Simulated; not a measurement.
# AlCu3: optical response, part 2 of 2

This session takes AlCu3 and sets out to relax to small forces and stress, compute the optical spectrum, derive Seebeck coefficients and conductivity over τ and compute the clamped-ion elastic constants.

DFT PBE, scalar-relativistic, plane waves, PAW. Earlier steps stand in the parts before.

## 4. Band transport

Contents of input.yaml:

```yaml
crystal:
  lattice:
    - [4.2363239962, 0.0, 0.0]
    - [0.0, 5.2052658113, 0.0]
    - [0.0, 0.0, 4.5385139259]
  atoms:
    - { symbol: Al, position: [0.0, 0.0, 0.6655064366] }
    - { symbol: Al, position: [0.5, 0.5, 0.3344935634] }
    - { symbol: Cu, position: [0.0, 0.5, 0.6667536538] }
    - { symbol: Cu, position: [0.5, 0.0, 0.3332463462] }
    - { symbol: Cu, position: [0.0, 0.250955881, 0.1645765454] }
    - { symbol: Cu, position: [0.0, 0.749044119, 0.1645765454] }
    - { symbol: Cu, position: [0.5, 0.249044119, 0.8354234546] }
    - { symbol: Cu, position: [0.5, 0.750955881, 0.8354234546] }
basis:
  ecutwfc: 420
kpoints:
  mp_grid: { grid: [8, 8, 8] }
hamiltonian:
  xc: pbe
scf:
  occupations: { method: fermi_dirac, width: 0.15 }
output:
  eigenvalues: true
  states_by_energy: {}
checkpoint:
  read: start.run
  write: ck
  compress: false
  write_wavefunctions: false
  write_every: 100000
```

Launch:

```bash
dft run input.yaml --threads 4 --pin off --max-ram 12288MiB --backend cpu --events-out ev --progress --plain --runs-dir out
```

What it wrote:

```text
Warning: checkpoint.read: basis.xc_grid differs: saved 2, current 1 (points along each axis for each point of the dense box; where the key is left out runs that use forces, runs that use the stress, dielectric runs by a finite field, finite-displacement phonons, runs of phonons.displacement_patterns under a GGA or a meta-GGA, phonons by method: dfpt, dielectric runs by the response, runs on support functions, runs on PAW files under a meta-GGA or a hybrid on one, runs at kind: all_electron or under a hybrid on a GGA, runs under a text's formulas of a gradient, and runs on PAW files that evaluate rPW86 or Becke's exchange or LYP's correlation can take a finer level, which can go by the root key accuracy; a number is taken as typed: the saved number, typed, holds this deck to the state's level, where the deck is accepted there); the SCF iterates at this deck's level from the saved density; a trajectory continued from that state goes on on another energy surface; basis.xc_grid: 2, typed and accepted, keeps it on the saved one
Warning: RAYON_NUM_THREADS=4 ignored (pool sized by the plan → 4); use --threads N
band count auto-derived: 73 (N_el = 120.0; filled up to band 60; 72 by the electrons, moments and atoms)
Engine: dft, x86_64-unknown-linux-gnu
Pseudopotentials: kind: paw
Pseudopotential: Al, paw, valence charge 3, recommended cutoff 420 eV (normal), Al.paw
Pseudopotential: Cu, paw, valence charge 19, recommended cutoff 420 eV (normal), Cu.paw
Functional definition: PBE
  parameter kappa = 0.804
  parameter beta = 0.06672455060314922
  exchange = pbe_x(kappa = kappa, mu = beta*pi^2/3)
  correlation = pbe_c(beta = beta)
Crystal: 8 atoms, lattice volume = 100.080 Å³
Basis set: ecut = 420 eV, 1993 PW (Γ)
Bands: 73, of which v1, the nominal top of the filled ones, is band 60 counted from 1 (59 counted from 0)
Symmetry: 8 space group operations
Space group: Pmmn (ITA 59), of the structure as read, at distance tolerance 4.6e-5 Å
k-points: 125 of 512
Non-local potential: Al, projectors of the file, l = 0: 2, l = 1: 2, l = 2: 1
Non-local potential: Cu, projectors of the file, l = 0: 3, l = 1: 2, l = 2: 3, l = 3: 1
PAW form: soft (Blöchl's): semilocal exchange-correlation on the pseudo side does not see the compensation charge
PAW one-centre angular grid: Al, 110 points (default); XC on 64 Gauss nodes
PAW one-centre angular grid: Cu, 590 points (default); XC on 64 Gauss nodes
Initial density: read from a saved state, or passed on in memory by an earlier SCF of this step, an earlier step, the calling program or the single point that the run made first
Initial wavefunctions: pseudopotential atomic-orbital guess
Functional: x = pbe(κ = 0.804, μ = 0.2195149727645171), c = pbe(β = 0.06672455060314922)
iter 1 solved again at ethr=4.05e-8 eV; its pass at ethr=3.10e-3 eV (dr2=4.86e-5 eV) is discarded
SCF iter   1: F=—  HF=-40827.686883 eV  |F-HF|=—  |Δ(HF+E_count)|=         —  Δρ=1.91e-6  dr2=2.96e-9  ethr=4.05e-8  ⟨swp⟩=3.0  Hψ=54092  notcnv=0
eigensolver tolerance schedule: the retry pair's looser diagonalisation over-reported the residual by 16431.34 of it (diagonalisation noise at 0.27 of the residual, at the tolerance the schedule requests for it); recorded, not acted on — ethr = c·dr2/N_el stays at c = 1.0e-1
preconditioner: auto → Kerker (q_TF=auto, 2.812 Å⁻¹)  [metal: Δε(μ)=0.020 eV  Ē_g=8.932 eV  σ=0.150 eV  W_gap=0.03  n_scr=34 (ndim 8)  ℏωp=31.5 eV  f_vac=0.000  D(μ)=2.52/eV (n_scr^D=18)]
iter 2 did not close the SCF: its close was put off for the readings that it lacked (scf_convergence_deferred on its scf_iter line)
SCF iter   2: F=-40827.686883 eV  HF=-40827.686883 eV  |F-HF|=2.69e-10  |Δ(HF+E_count)|=   2.75e-8  Δρ=1.25e-6  dr2=1.51e-9  ethr=2.46e-12  ⟨swp⟩=3.2  Hψ=22143  notcnv=0
iter 3 did not close the SCF: its close was put off for the readings that it lacked (scf_convergence_deferred on its scf_iter line)
SCF iter   3: F=-40827.686883 eV  HF=-40827.686883 eV  |F-HF|=7.28e-11  |Δ(HF+E_count)|=  6.55e-11  Δρ=3.63e-7  dr2=8.10e-11  ethr=1.26e-12  ⟨swp⟩=2.0  Hψ=13281  notcnv=0
iter 4 did not close the SCF: its close was put off for the readings that it lacked (scf_convergence_deferred on its scf_iter line)
SCF iter   4: F=-40827.686883 eV  HF=-40827.686883 eV  |F-HF|=7.28e-12  |Δ(HF+E_count)|=  1.46e-11  Δρ=1.42e-7  dr2=1.27e-11  ethr=1.00e-12  ⟨swp⟩=1.0  Hψ=9125  notcnv=0
iter 5 did not close the SCF: its close was put off for the readings that it lacked (scf_convergence_deferred on its scf_iter line)
SCF iter   5: F=-40827.686883 eV  HF=-40827.686883 eV  |F-HF|=0.00e0  |Δ(HF+E_count)|=  1.46e-11  Δρ=3.58e-8  dr2=1.56e-12  ethr=1.00e-12  ⟨swp⟩=1.0  Hψ=9125  notcnv=0
SCF iter   6: F=-40827.686883 eV  HF=-40827.686883 eV  |F-HF|=1.46e-11  |Δ(HF+E_count)|=  1.46e-11  Δρ=1.44e-8  dr2=2.26e-13  ethr=1.00e-12  ⟨swp⟩=1.3  Hψ=19407  notcnv=0
SCF 1 converged in 6 iterations: F = -40827.686883 eV  dr2 = 2.26e-13
NSCF: frozen V_eff on 8 k-points
SCF converged after 6 iterations
Free energy (F): -40827.686883 eV
Harris-Foulkes:  -40827.686883 eV  (|F-HF|=1.46e-11)
Internal energy: -40827.501663 eV  (E = F + TS)
E sigma→0 (E₀):  -40827.594273 eV
Entropy (-TS):   -0.185221 eV (-23.153 meV/atom)
Fermi energy:    14.708415 eV
--- Per-component energies (eV) ---
  E_band       = -2381.608060
  E_kinetic    = 1846.759727
  E_local      = -28237.736939  (includes V_loc(G=0)·N_el)
  E_nonlocal   = 2349.785512
  E_hartree    = 12559.944077
  E_xc         = -619.509243
  E_vxc        = -754.996393  (∫ρ·V_xc dr)
  E_paw        = -10904.722415  (= ΣΔE_a)
  E_vpaw       = -2705.309741  (= ΣTr[D̂ρ^β])
  E_aug_tail   = 0.001567  (compensation charges beyond the density's cutoff)
  E_ewald      = -17822.023949
  E_smearing   = -0.185221  (= −TS)
  E_closure    = 0.000000  (closes the sum)
  Σ components = -40827.686883   (vs F -40827.686883, Δ=0.00e0)
--- Band table (eV; the first three rows and the last of 125) ---
  k-point 0: bands = ["-98.3357", "-98.3325", "-98.3253", "-98.3249", "-98.3247", "-98.3212", "-55.7338", "-55.7330", "-55.7326", "-55.7262", "-55.7159", "-55.7138", "-55.7107", "-55.7090", "-55.6979", "-55.6929", "-55.6862", "-55.6859", "-55.6807", "-55.6740", "-55.6527", "-55.6475", "-55.6460", "-55.6454", "4.3281", "8.5400", "9.0281", "9.7445", "9.9721", "10.1393", "10.2548", "10.2816", "10.4182", "10.4362", "10.5196", "10.7073", "10.8592", "11.0023", "11.1556", "11.2011", "11.2554", "11.4203", "11.4593", "11.5153", "11.5852", "11.7789", "11.8727", "11.9312", "12.0772", "12.1172", "12.1479", "12.2508", "12.2769", "12.3380", "12.3475", "12.4907", "12.5832", "13.1288", "13.4865", "14.3769", "16.2597", "17.8691", "18.2648", "18.5940", "18.6535", "19.0941", "19.1083", "19.8681", "20.4209", "20.6605", "21.0179", "22.1778", "22.8622"]
  k-point 1: bands = ["-98.3354", "-98.3325", "-98.3257", "-98.3249", "-98.3244", "-98.3212", "-55.7356", "-55.7327", "-55.7322", "-55.7255", "-55.7156", "-55.7141", "-55.7107", "-55.7087", "-55.6968", "-55.6925", "-55.6863", "-55.6862", "-55.6807", "-55.6736", "-55.6533", "-55.6482", "-55.6460", "-55.6454", "4.4440", "8.4667", "9.1019", "9.4301", "9.9422", "10.1436", "10.2709", "10.4076", "10.4173", "10.4289", "10.5330", "10.6841", "10.8462", "10.9835", "11.1756", "11.1786", "11.2808", "11.4387", "11.4473", "11.4820", "11.6450", "11.7149", "11.7762", "11.8674", "11.9272", "12.0652", "12.0885", "12.2635", "12.3234", "12.3457", "12.5051", "12.5776", "12.7112", "12.8770", "13.4718", "15.3139", "16.2956", "16.8206", "17.0627", "18.8719", "19.2239", "19.4207", "19.5323", "19.8152", "20.1959", "20.6436", "21.0075", "23.0223", "23.8990"]
  k-point 2: bands = ["-98.3349", "-98.3325", "-98.3263", "-98.3249", "-98.3242", "-98.3212", "-55.7379", "-55.7337", "-55.7314", "-55.7236", "-55.7152", "-55.7149", "-55.7107", "-55.7075", "-55.6946", "-55.6914", "-55.6871", "-55.6863", "-55.6807", "-55.6728", "-55.6550", "-55.6499", "-55.6461", "-55.6453", "4.7876", "7.9709", "9.1249", "9.3091", "9.9331", "10.0514", "10.2356", "10.3938", "10.4064", "10.5385", "10.6345", "10.7439", "10.7892", "10.9989", "11.1230", "11.2234", "11.2622", "11.3939", "11.4029", "11.4336", "11.5020", "11.7436", "11.7934", "11.8464", "11.9195", "12.0157", "12.0334", "12.1844", "12.2922", "12.3913", "12.5402", "12.5553", "12.5893", "13.4391", "13.6371", "15.7132", "15.7744", "16.2833", "16.9743", "17.8813", "19.1375", "19.5620", "19.5830", "20.0310", "20.2713", "22.0202", "22.2244", "23.3798", "23.4661"]
  k-point 124: bands = ["-98.3325", "-98.3325", "-98.3249", "-98.3249", "-98.3247", "-98.3247", "-55.7450", "-55.7450", "-55.7155", "-55.7155", "-55.7094", "-55.7094", "-55.7036", "-55.7036", "-55.6961", "-55.6961", "-55.6900", "-55.6900", "-55.6732", "-55.6732", "-55.6592", "-55.6592", "-55.6501", "-55.6501", "8.2547", "8.2547", "8.8829", "8.8829", "9.2092", "9.2092", "9.6710", "9.6710", "10.6275", "10.6275", "10.7483", "10.7483", "10.9295", "10.9295", "11.1361", "11.1361", "11.2049", "11.2049", "11.3877", "11.3877", "11.5352", "11.5352", "11.7821", "11.7821", "11.7836", "11.7836", "12.3425", "12.3425", "12.4223", "12.4223", "12.4269", "12.4269", "12.5160", "12.5160", "12.7888", "12.7888", "12.8661", "12.8661", "21.2506", "21.2506", "21.6526", "21.6526", "22.2413", "22.2413", "22.4029", "22.4029", "24.2276", "24.2276", "25.0846"]
```

It took 16 min on 4 threads of Intel Xeon at 2.70GHz, shared host; peak memory 1.5 GiB.

The run writes states_by_energy.tsv. A short post-processing fills those states by a Fermi function and sums the velocity products: constant relaxation time τ, rigid bands.

```
T (K)  S xx, yy, zz (μV/K)  σ/τ xx, yy, zz (10²⁰/(Ω·m·s))  plasma energy (eV)
  300      0.3, -2.1, -0.6               15.7, 11.6, 12.2    8.77, 7.54, 7.71
  600      0.4, -3.7, -0.6               15.7, 11.6, 12.1    8.76, 7.53, 7.68
  900       0.5, -5.1, 0.0               15.7, 11.6, 11.9    8.76, 7.52, 7.63
```

## 5. Elastic constants, atoms clamped

input.yaml, as its differences from that of step 4:

```diff
@@ -23,9 +23,8 @@
 output:
+  forces: true
+  stress: true
   eigenvalues: true
-  states_by_energy: {}
-checkpoint:
-  read: start.run
-  write: ck
-  compress: false
-  write_wavefunctions: false
-  write_every: 100000
+elastic:
+  mode: clamped_ion
+  amplitude: 0.005
+  stencil: two_point
```

Launch:

```bash
dft run input.yaml --threads 4 --pin off --max-ram 12288MiB --backend cpu --events-out ev --progress --plain --runs-dir out
```

What it wrote (excerpt; [...] marks lines left out):

```text
Warning: RAYON_NUM_THREADS=4 ignored (pool sized by the plan → 4); use --threads N
band count auto-derived: 75 (N_el = 120.0; filled up to band 60; 72 by the electrons, moments and atoms)
[...]
[... 4 set-up lines as earlier in the session ...]
[...]
Crystal: 8 atoms, lattice volume = 100.080 Å³
Basis set: ecut = 420 eV, 1993 PW (Γ), exchange–correlation on 60×72×64 points (8 copies of the dense FFT grid, shifted against one another)
Bands: 75, of which v1, the nominal top of the filled ones, is band 60 counted from 1 (59 counted from 0)
[... 2 set-up lines as earlier in the session ...]
k-points: 125 of 512
[...]
    -5.000e-3      -1.1153      -40827.6852099      12  195228   1977
     5.000e-3       1.0711      -40827.6852597      10  161691   1993
  strain η (Voigt 23):  stress-route row diagonal C_44 = 56.13 GPa, energy-path curvature d²(F+E_count+ΔE)/dδ²/Ω₀ = 56.14 GPa
         δ    σ_23 (GPa)             F (eV)   n_scf  n_hpsi   n_pw
    -5.000e-3      -0.2806      -40827.6864999      12  253911   1991
     5.000e-3       0.2806      -40827.6864999       8  186789   1991
  strain η (Voigt 13):  stress-route row diagonal C_55 = 52.59 GPa, energy-path curvature d²(F+E_count+ΔE)/dδ²/Ω₀ = 52.57 GPa
         δ    σ_13 (GPa)             F (eV)   n_scf  n_hpsi   n_pw
    -5.000e-3      -0.2629      -40827.6865328      10  234632   1983
     5.000e-3       0.2629      -40827.6865328       9  238528   1983
  strain η (Voigt 12):  stress-route row diagonal C_66 = 48.53 GPa, energy-path curvature d²(F+E_count+ΔE)/dδ²/Ω₀ = 48.57 GPa
         δ    σ_12 (GPa)             F (eV)   n_scf  n_hpsi   n_pw
    -5.000e-3      -0.2427      -40827.6865596      10  264928   1989
     5.000e-3       0.2427      -40827.6865596       8  197756   1989
```

Wall time 5 min (4 threads of Intel Xeon at 2.70GHz, shared host); peak memory 1.5 GiB.

Young's modulus by Cartesian direction:

```
direction  E (GPa)
(1, 0, 0)      204
(0, 1, 0)      174
(0, 0, 1)      167
(1, 1, 0)      138
(1, 0, 1)      147
(0, 1, 1)      157
(1, 1, 1)      139
```

## 6. What came out

What follows sums up all 2 parts.

| quantity | value |
| --- | --- |
| highest peak of ε₂ (x) above 0.3 eV | 13.1 at 3.1 eV |
| reflectivity at 2.2 eV (x) | 0.53 |
| plasma energy from the transport run at 300 K | 8.77, 7.54, 7.71 eV |
| states at the chemical potential | 2.70 per eV per cell |
| C11, C12, C44 (clamped-ion) | 245, 78, 56 GPa |
| C33, C13, C66 (clamped-ion) | 219, 83, 49 GPa |
| B, G, E (Hill) (clamped-ion) | 133, 59, 155 GPa |
| Poisson ratio (clamped-ion) | 0.31 |

In words: The conductivity over τ varies by a factor of 1.4 between the axes. κe/(σT) is 2.43×10⁻⁸ W·Ω/K², against 2.44 for the Wiedemann–Franz law. Seebeck coefficients of a few μV/K are small differences, uncertain even in sign. Clamped-ion constants carry the atoms along with the strain; in a stable structure internal relaxation can only soften them. For a metal these values are sensitive to the k mesh.
